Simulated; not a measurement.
# La (Lanthanum) (001): surface energy and levels, part 3 of 3

This session takes La (Lanthanum) and sets out to find the bulk's equilibrium cell, then cut the (001) surface, relax it and get its surface energy and levels.

DFT LDA, scalar-relativistic, plane waves, PAW.

## 8. Relaxing the (001) slab

input.yaml

```yaml
crystal:
  lattice:
    - [3.5571043262, 0.0, 0.0]
    - [-1.7785521631, 3.0805427104, 0.0]
    - [0.0, 0.0, 26.8995341992]
  atoms:
    - { symbol: La, position: [0.3333333333, 0.6666666667, 0.2788152369] }
    - { symbol: La, position: [0.6666666667, 0.3333333333, 0.3894076184] }
    - { symbol: La, position: [0.3333333333, 0.6666666667, 0.5] }
    - { symbol: La, position: [0.6666666667, 0.3333333333, 0.6105923816] }
    - { symbol: La, position: [0.3333333333, 0.6666666667, 0.7211847631] }
basis:
  ecutwfc: 420
kpoints:
  mp_grid: { grid: [12, 12, 1] }
hamiltonian:
  xc: lda
scf:
  occupations: { method: gaussian, width: 0.1 }
output:
  forces: true
  eigenvalues: true
  write_density: true
  write_potential: true
  elf: true
  volumetric_format: npy
relax:
  adjacent_minimum: "off"
  f_tol: 0.02
  max_steps: 60
efield:
  axis: 3
  dipole_correction: true
```

Launch:

```console
> dft run input.yaml --threads 1 --pin off --max-ram 2560MiB --backend cpu --events-out ev --progress --plain --runs-dir out
```

The log of the run:

```text
Warning: RAYON_NUM_THREADS=1 ignored (pool sized by the plan → 1); use --threads N
Engine: dft, x86_64-unknown-linux-gnu
Pseudopotentials: kind: paw
Pseudopotential: La, paw, valence charge 11, recommended cutoff 420 eV (normal), La.paw
Functional definition: SPW92
  exchange = slater_x
  correlation = pw_c
Crystal: 5 atoms, lattice volume = 294.760 Å³
Basis set: ecut = 420 eV, 5699 PW (Γ)
Bands: 33, of which v1, the nominal top of the filled ones, is band 28 counted from 1 (27 counted from 0)
Symmetry: 6 space group operations
k-points: 19 of 144 (time reversal used)
Non-local potential: La, projectors of the file, l = 0: 3, l = 1: 2, l = 2: 2, l = 3: 3
PAW form: soft (Blöchl's): semilocal exchange-correlation on the pseudo side does not see the compensation charge
PAW frozen core: La, regenerated for the run's functional, and the local potential with it (the file was generated under x = pbe(κ = 0.804, μ = 0.2195149727645171), c = pbe(β = 0.06672455060314922))
PAW one-centre angular grid: La, 590 points (default); XC on 64 Gauss nodes
Initial density: superposition of atomic densities (neutral atoms: chi_scale 0, normalization atom), corrected by the library's trained network
Initial wavefunctions: pseudopotential atomic-orbital guess
Functional: x = slater, c = lda
SCF iter   1: F=—  HF=-30379.319073 eV  |F-HF|=—  |Δ(HF+E_count)|=         —  Δρ=4.65e-3  dr2=2.23e-1  ethr=1.77e-3  p=0.000 e·Å  D=1.04e-13 V/Å  ΔV_dip=-0.00 eV  dr2_dipole=1.56e-6  V_vac-E_F(+/−)=3.54/3.54 eV  ⟨swp⟩=8.2  Hψ=3705  notcnv=0
efield: sawtooth ramp at fractional position 0.9500 (placed from the atoms, in the widest stretch of the axis that holds none; the zero of the levels goes with the place), width 0.1000; the density the first Hamiltonian is built on has a dipole p = 0.000 e·Å; the dipole correction subtracts the counter field D = 1.04e-13 V/Å, which shifts the + side's vacuum level by -0.00 eV against the − side's; the planar-averaged density in the ramp window peaks in size at 1.8e-4 e/Å³
preconditioner: auto → LDOS  [metal: Δε(μ)=0.018 eV  Ē_g=11.775 eV  σ=0.100 eV  W_gap=0.10  n_scr=34 (ndim 8)  ℏωp=14.5 eV  f_vac=0.377  D(μ)=13.05/eV (n_scr^D=126)  β→1.0]
SCF iter   2: F=—  HF=-30379.307869 eV  |F-HF|=—  |Δ(HF+E_count)|=   1.12e-2  Δρ=2.17e-3  dr2=2.79e-2  ethr=4.05e-4  p=-0.000 e·Å  D=-1.46e-5 V/Å  ΔV_dip=0.00 eV  dr2_dipole=1.79e-6  V_vac-E_F(+/−)=3.50/3.50 eV  ⟨swp⟩=5.2  Hψ=1442  notcnv=0  defer=6
SCF iter   3: F=—  HF=-30379.304133 eV  |F-HF|=—  |Δ(HF+E_count)|=   3.74e-3  Δρ=8.39e-4  dr2=9.31e-3  ethr=5.08e-5  p=-0.000 e·Å  D=-7.45e-6 V/Å  ΔV_dip=0.00 eV  dr2_dipole=1.84e-7  V_vac-E_F(+/−)=3.49/3.48 eV  ⟨swp⟩=3.2  Hψ=1315  notcnv=0  defer=6
SCF iter   4: F=—  HF=-30379.303521 eV  |F-HF|=—  |Δ(HF+E_count)|=   6.12e-4  Δρ=4.61e-4  dr2=2.95e-3  ethr=1.69e-5  p=-0.000 e·Å  D=-2.98e-6 V/Å  ΔV_dip=0.00 eV  dr2_dipole=1.99e-9  V_vac-E_F(+/−)=3.44/3.44 eV  ⟨swp⟩=1.5  Hψ=666  notcnv=0  defer=6
SCF iter   5: F=—  HF=-30379.303327 eV  |F-HF|=—  |Δ(HF+E_count)|=   1.94e-4  Δρ=1.02e-4  dr2=2.13e-4  ethr=5.36e-6  p=-0.000 e·Å  D=-1.52e-6 V/Å  ΔV_dip=0.00 eV  dr2_dipole=4.74e-9  V_vac-E_F(+/−)=3.42/3.42 eV  ⟨swp⟩=1.7  Hψ=657  notcnv=0  defer=6
iter 6 did not close the SCF: its close was put off until two iterations running show no level that it waits for move by more than its bar (scf_convergence_deferred on its scf_iter line)
SCF iter   6: F=-30379.303323 eV  HF=-30379.303325 eV  |F-HF|=1.92e-6  |Δ(HF+E_count)|=   2.22e-6  Δρ=2.75e-5  dr2=7.03e-6  ethr=1.82e-8  p=-0.000 e·Å  D=-9.57e-7 V/Å  ΔV_dip=0.00 eV  dr2_dipole=5.85e-10  V_vac-E_F(+/−)=3.40/3.40 eV  ⟨swp⟩=22.8  Hψ=8567  notcnv=0
SCF iter   7: F=-30379.303325 eV  HF=-30379.303326 eV  |F-HF|=9.95e-7  |Δ(HF+E_count)|=   1.05e-6  Δρ=1.12e-5  dr2=1.43e-6  ethr=1.28e-8  p=-0.000 e·Å  D=-2.05e-7 V/Å  ΔV_dip=0.00 eV  dr2_dipole=3.35e-11  V_vac-E_F(+/−)=3.40/3.40 eV  ⟨swp⟩=12.7  Hψ=5871  notcnv=0
WARN: efield: at this solve's end the planar-averaged density reaches 2.61e-5 e/Å³ inside the ramp window [0.9128, 0.0872] (bound 1e-5 e/Å³); the window's nearer edge stands 5.16 Å from this solve's nearest atom along the axis. Its work functions, free energy, forces, stress, dipole, levels and responses can be off, and this figure does not tell by how much. A short vacuum, a low `basis.ecutwfc` or `basis.ecutrho_ratio` and negative occupations (`scf.occupations.method`) can put density there. See the manual's quickstart, § The vacuum guard
SCF 1 converged in 7 iterations: F = -30379.303325 eV  dr2 = 1.43e-6
relax step   1: F+E_penalty+E_count = -30379.30332492 eV  Δ(F+E_penalty+E_count) = +0.000e0 eV  max|allowed force component| = 1.407e-1 eV/Å  Δτ_max = 0.0000 Å  (7 SCF iters, dr2 threshold 1.00e-5 eV, accepted)
[... 15 lines left out ...]
relax step   2: F+E_penalty+E_count = -30379.31857394 eV  Δ(F+E_penalty+E_count) = -1.525e-2 eV  max|allowed force component| = 5.416e-2 eV/Å  Δτ_max = 0.0765 Å  (8 SCF iters, dr2 threshold 1.24e-6 eV, accepted)
[... 12 lines left out ...]
relax step   3: F+E_penalty+E_count = -30379.32108236 eV  Δ(F+E_penalty+E_count) = -2.508e-3 eV  max|allowed force component| = 2.362e-3 eV/Å  Δτ_max = 0.0407 Å  (8 SCF iters, accepted)
WARN: The output density's exchange-correlation potential varies sharply where the density is thin. Do not read a vacuum level from v_tot or v_xc, or from such a field of the output density. On a cell that repeats whose density bears no net charge and no dipole along the vacuum's axis use v_es (v_loc + v_h of the components); under efield.dipole_correction with no amplitude use v_es + v_field, which holds any external_charges[].barrier, or the levels of the report's work_function block, which leave it out; under a non-zero efield.amplitude the vacuum is tilted and has no level; on a cell that repeats and bears such a dipole with no correction it is tilted too, and efield.dipole_correction with no amplitude gives each side of its ramp a level where efield: is served; in a cell that repeats whose density bears a net charge (total_charge, or a fill off its count) it is curved and has none; of a slab under crystal.periodic whose density bears no net charge use v_es, which has a level on each side, short of where the two are joined; of another it falls or rises all the way out and has none; of a slab beside external_charges read slab_vacuum_level instead, which it has where they leave it neutral. The grid or the basis barely resolves most such structure, and the values can differ between equally converged runs; as a rule a tighter scf.convergence.dr2_threshold does not remove it. Where the density itself ripples (under the LDA too) a higher basis.ecutwfc lessens it. The files hold the spikes' plane waves up to the density's cutoff. Files: v_tot_of_output_density and the like, and their columns of v_z.tsv (output.write_potential); v_xc_of_output_density and the like, and their columns of v_comp_z.tsv (output.write_potential_components). Measured: with its Gaussian average of σ = 0.25 Å subtracted twice, the exchange-correlation potential is over 0.1 eV at 208 of the grid points where the equally averaged density (valence and model cores) is under 1e-3 e/Å³, and 0.232 eV at the most among them, at an averaged density of 2.5e-6 e/Å³. The input density's (outcome.potential() and, of a run that writes arrays, v_tot and v_xc) is over 0.1 eV, so measured, at 208 points of its own thin density, 0.230 eV at the most. See output.write_potential in the manual, Limitations
SCF converged after 8 iterations
Free energy (F): -30379.321082 eV
Harris-Foulkes:  -30379.321082 eV  (|F-HF|=4.19e-9)
Internal energy: -30379.251468 eV  (E = F + TS)
E sigma→0 (E₀):  -30379.286275 eV
Entropy (-TS):   -0.069615 eV (-13.923 meV/atom)
Fermi energy:    5.441201 eV
Dipole field:    D = -0.000002 V/Å  (p = -0.000004 e·Å, saw-weighted, corrected)
Work function:   Φ+ = 3.4883 eV   Φ− = 3.4882 eV
Levels:          The Fermi level and band energies are counted from a zero that moves with the ramp; work functions are not
Vacuum region:   at the solve's end the planar-averaged density reaches 2.14e-5 e/Å³ inside the ramp window [0.9128, 0.0872] (bound 1e-5 e/Å³)
--- Per-component energies (eV) ---
  E_band       = -524.737590
  E_kinetic    = 975.506125
  E_local      = -25383.196884  (includes V_loc(G=0)·N_el)
  E_nonlocal   = 494.339266
  E_hartree    = 12231.004302
  E_xc         = -694.695720
  E_vxc        = -741.007517  (∫ρ·V_xc dr)
  E_paw        = -26218.085768  (= ΣΔE_a)
  E_vpaw       = -332.398049  (= ΣTr[D̂ρ^β])
  E_aug_tail   = -0.000001  (compensation charges beyond the density's cutoff)
  E_efield     = 0.000000  (sawtooth field / dipole correction)
  E_vefield    = 0.000000  (∫n·V_field dr)
  E_ewald      = 8214.263630
  E_core_change = 1.613582  (= ΣΔE_core)
  E_smearing   = -0.069615  (= −TS)
  E_closure    = -0.000000  (closes the sum)
  Σ components = -30379.321082   (vs F -30379.321082, Δ=0.00e0)
--- Forces (eV/Å), atoms counted from 1 ---
  atom   1  La     0.00000000     0.00000000     0.00082804
  atom   2  La    -0.00000000     0.00000000     0.00228602
  atom   3  La     0.00000000     0.00000000     0.00003281
  atom   4  La    -0.00000000     0.00000000    -0.00236172
  atom   5  La     0.00000000     0.00000000    -0.00078468
  max |Σ_I F_I| component: 4.68e-7 eV/Å
--- Band table (eV; the first three rows and the last of 19) ---
  k-point 0: bands = ["-27.4211", "-27.4191", "-27.1818", "-26.9996", "-26.9436", "-11.7776", "-11.5777", "-11.0628", "-10.3948", "-10.1922", "-10.1922", "-10.1911", "-10.1911", "-9.9840", "-9.9767", "-9.9767", "-9.8257", "-9.8257", "-9.7863", "-9.7863", "2.6290", "3.1189", "3.5468", "3.6932", "3.7236", "5.6199", "5.7351", "6.3100", "6.3223", "6.6706", "6.7267", "6.8590", "6.8925"]
[... 3 lines left out ...]
--- Relaxed structure (3 steps of the walk, 3 accepted, 0 SCFs on fresh bases) ---
  F+E_penalty+E_count = -30379.32108236 eV   max|allowed force component| = 2.362e-3 eV/Å
  atoms:
    - { symbol: La, position: [0.3333333333333333, 0.6666666666666666, 0.28317014042918076] }
    - { symbol: La, position: [0.6666666666666666, 0.3333333333333333, 0.38908644251935093] }
    - { symbol: La, position: [0.3333333333333333, 0.6666666666666666, 0.4999995164785719] }
    - { symbol: La, position: [0.6666666666666666, 0.3333333333333333, 0.6109145853386501] }
    - { symbol: La, position: [0.3333333333333333, 0.6666666666666666, 0.7168293152342465] }
```

Run time: 86 s. Hardware: 1 thread of Intel Xeon Platinum 8488C (Sapphire Rapids), shared host; peak memory 0.54 GiB.

Step by step:

| step | energy from step 1 (eV/cell) | largest force component (eV/Å) |
| --- | --- | --- |
| 1 | 0.0000 | 0.1407 |
| 2 | -0.0152 | 0.0542 |
| 3 | -0.0178 | 0.0024 |

Step 1 is the start.

This gives work function 3.49 eV.

Plane-averaged electrostatic potential energy of an electron across the slab, counted from the Fermi level:

z (Å), V (eV) and a bar:
```
     1.79       3.49 ##############################
     2.39       3.49 ##############################
     2.69       3.49 ##############################
     3.29       3.48 ##############################
     3.59       3.47 ##############################
     4.18       3.44 ##############################
     4.78       3.31 ##############################
     5.08       3.16 #############################
     5.68       2.44 ############################
     5.98       1.66 ###########################
     6.58      -2.28 ####################
     7.17     -12.15 ###
     7.47     -13.74 
     8.07     -11.61 ####
     8.37      -6.41 #############
     8.97      -0.04 ########################
     9.27      -0.59 #######################
     9.86      -9.22 ########
    10.46     -13.47 
    10.76     -13.03 #
    11.36      -3.90 #################
    11.66      -0.49 #######################
    12.25      -0.45 #######################
    12.85      -9.45 #######
    13.15     -13.05 #
    13.75     -13.05 #
    14.05      -9.45 #######
    14.65      -0.45 #######################
    15.24      -0.49 #######################
    15.54      -3.90 #################
    16.14     -13.03 #
    16.44     -13.47 
    17.04      -9.22 ########
    17.63      -0.59 #######################
    17.93      -0.04 ########################
    18.53      -6.41 #############
    18.83     -11.61 ####
    19.43     -13.74 
    19.73     -12.15 ###
    20.32      -2.28 ####################
    20.92       1.66 ###########################
    21.22       2.44 ############################
    21.82       3.16 #############################
    22.12       3.31 ##############################
    22.72       3.44 ##############################
    23.31       3.47 ##############################
    23.61       3.48 ##############################
    24.21       3.49 ##############################
    24.51       3.49 ##############################
    25.11       3.49 ##############################
```

Density in a lattice plane of the grid's cell (edges 3.56 and 26.90 Å, at 0.667 of the third edge), which holds La.

Ten even steps from '0' (0.00 e/Å³) to '9' (1.68 e/Å³):
```
000000
000000
000000
000000
036300
189810
000001
200023
011100
298920
011100
200023
000001
189810
036300
000000
000000
000000
000000
000000
```
Columns run along the first of these edges and rows up along the second, over one cell in 6 and 20 even steps from the bottom left corner. Atoms in the plane (fractional): La at (0.33, 0.28), La at (0.33, 0.50), La at (0.33, 0.72).

ELF in the same plane.

Ten even steps from ' ' (0.00) to '@' (0.82):
```
            
            
            
..      ..::
::%%@@%%::::
==@@++@@==::
::--==--::::
++::==::++%%
::::==::::--
++@@  @@++..
::::==::::--
++::==::++%%
::--==--::::
==@@++@@==::
::%%@@%%::::
..      ..::
            
            
            
            
```
Columns run along the first of these edges and rows up along the second, over one cell in 6 and 20 even steps from the bottom left corner. Atoms in the plane (fractional): La at (0.33, 0.28), La at (0.33, 0.50), La at (0.33, 0.72).

Both are smooth fields of the valence electrons: close to the nuclei they are not physical.

Maxima of ELF outside the ion cores: 0.66 between the atoms, 2.5 Å from La; 0.49 outside the outer layer, 2.5 Å from La.

## 9. Surface energy and levels of (001)

γ = (E_slab − N E_bulk) / (2A); here N = 5 and A = 10.96 Å².

|  | as cut | relaxed |
| --- | --- | --- |
| surface energy, mean of both faces | 0.93 J/m² | 0.92 J/m² |
| work function | 3.39 eV | 3.49 eV |
| dipole along +c (e·Å/cell) | 0.000 | 0.000 |

Spacings of the planes, from the bottom up:

```
plane  atoms  spacing to the next, as cut (Å)  relaxed (Å)  change (%)  rumpling (Å)
    1     La                            2.975        2.849        -4.2         0.000
    2     La                            2.975        2.984        +0.3         0.000
    3     La                            2.975        2.984        +0.3         0.000
    4     La                            2.975        2.849        -4.2         0.000
    5     La                                                                   0.000
```

## 10. Results

The summary covers parts 1 to 3. Changes of volume or cell count from the first structure of part 1.

| quantity | value |
| --- | --- |
| bulk: relaxed cell | a = 3.557 Å, b = 3.557 Å, c = 5.950 Å, α = 90.00°, β = 90.00°, γ = 120.00° |
| bulk: space group (0.01 Å) | P6_3/mmc (No. 194) |
| bulk: volume | 32.60 Å³/atom |
| surface energy, (001), cut with La on top | 0.92 J/m² |
| work function, (001), cut with La on top | 3.49 eV |

In words: The bulk's relaxed volume is 11.8 % smaller than at the start. LDA usually gives cells that are too small. Against the measured lattice constant a of La, 3.772 Å (quoted in “In situ and real-time monitoring of structure formation during non-reactive sputter deposition of lanthanum and reactive sputter deposition of lanthanum nitride”, 2018, pmc:6068614), the calculated 3.557 Å is off by -5.7 %. So large a difference can come from the functional (as between layers that it hardly binds), but also from another choice of axes, another phase or a misread value. That is the cell relaxed with LDA, without thermal expansion or zero-point motion. On (001) the top spacing contracts by 4.2 %, and relaxation gains 0.011 J/m² a face. In some runs the vacuum holds more charge than the dipole correction wants, so vacuum levels can be off. Spin-orbit coupling is left out for La.
